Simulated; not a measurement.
**PdPtAu: band structure with PBEsol**

Crystal: PdPtAu.

```
Au Pt Pd
1.0
     2.84952    0.00000    0.00000
    -1.42476    2.46775    0.00000
     0.00000    0.00000    6.98638
Au Pt Pd
1 1 1
Direct
  0.33333 0.66667 0.00295
  0.66667 0.33333 0.65909
  0.00000 0.00000 0.33796
```

The cell comes from a database or a generator and needn't be the stable form of this composition.

```
Program                             : unnamed code
Task                                : band structure
Functional                          : PBEsol
Potentials or basis                 : built-in PAW
Cutoff                              : 420 eV (not typed: the program's choice for these potentials)
k mesh                              : 11 × 11 × 4
Occupations                         : fermi-dirac, width 0.05 eV
Spin                                : spin-orbit coupling, no magnetisation
Path                                : [["G", "M", "K", "G", "A", "L", "H", "A"], ["L", "M"], ["K", "H"]]
Points for each segment of the path : 14
```

```json
{
  "Pressure": "-11.0 GPa",
  "Largest force": "0.121 eV/Å",
  "Band gap on the k mesh": "none (metal or under the smearing width)"
}
```

Forces in eV/Å, atoms in the order of the input:
```
Au   0.000  0.000 -0.060
Pt   0.000  0.000  0.121
Pd   0.000  0.000 -0.061
```

Stress tensor (GPa, compression positive):
```
-11.21   0.00   0.00
  0.00 -11.21   0.00
  0.00   0.00 -10.48
```

Levels at the corners of the path, in eV from the Fermi level:
```
point  band 52  band 53  band 54  band 55  band 56  band 57
    Γ    -1.81    -1.13    -1.13    -0.94    -0.94    -0.64
    M     0.00     0.51     0.51     1.67     1.67     1.86
    K    -0.57    -0.46    -0.43     3.43     3.44     3.85
    Γ    -1.81    -1.13    -1.13    -0.94    -0.94    -0.64
    A    -1.30    -1.12    -1.12    -0.41    -0.41    -0.03
    L    -0.09     0.00     0.00     0.36     0.36     2.34
    H    -0.28    -0.18    -0.09     4.32     4.35     4.68
    A    -1.30    -1.12    -1.12    -0.41    -0.41    -0.03
    L    -0.09     0.00     0.00     0.36     0.36     2.34
    M     0.00     0.51     0.51     1.67     1.67     1.86
    K    -0.57    -0.46    -0.43     3.43     3.44     3.85
    H    -0.28    -0.18    -0.09     4.32     4.35     4.68
```

It took 30 s on 2 threads of Intel(R) Xeon(R) 6975P-C (Granite Rapids), on a shared host, peak memory 0.74 GiB.

Caveat: the PAW data sets come from PBE, with cores solved anew for the run's functional, which leaves a small shift of forces and pressure.
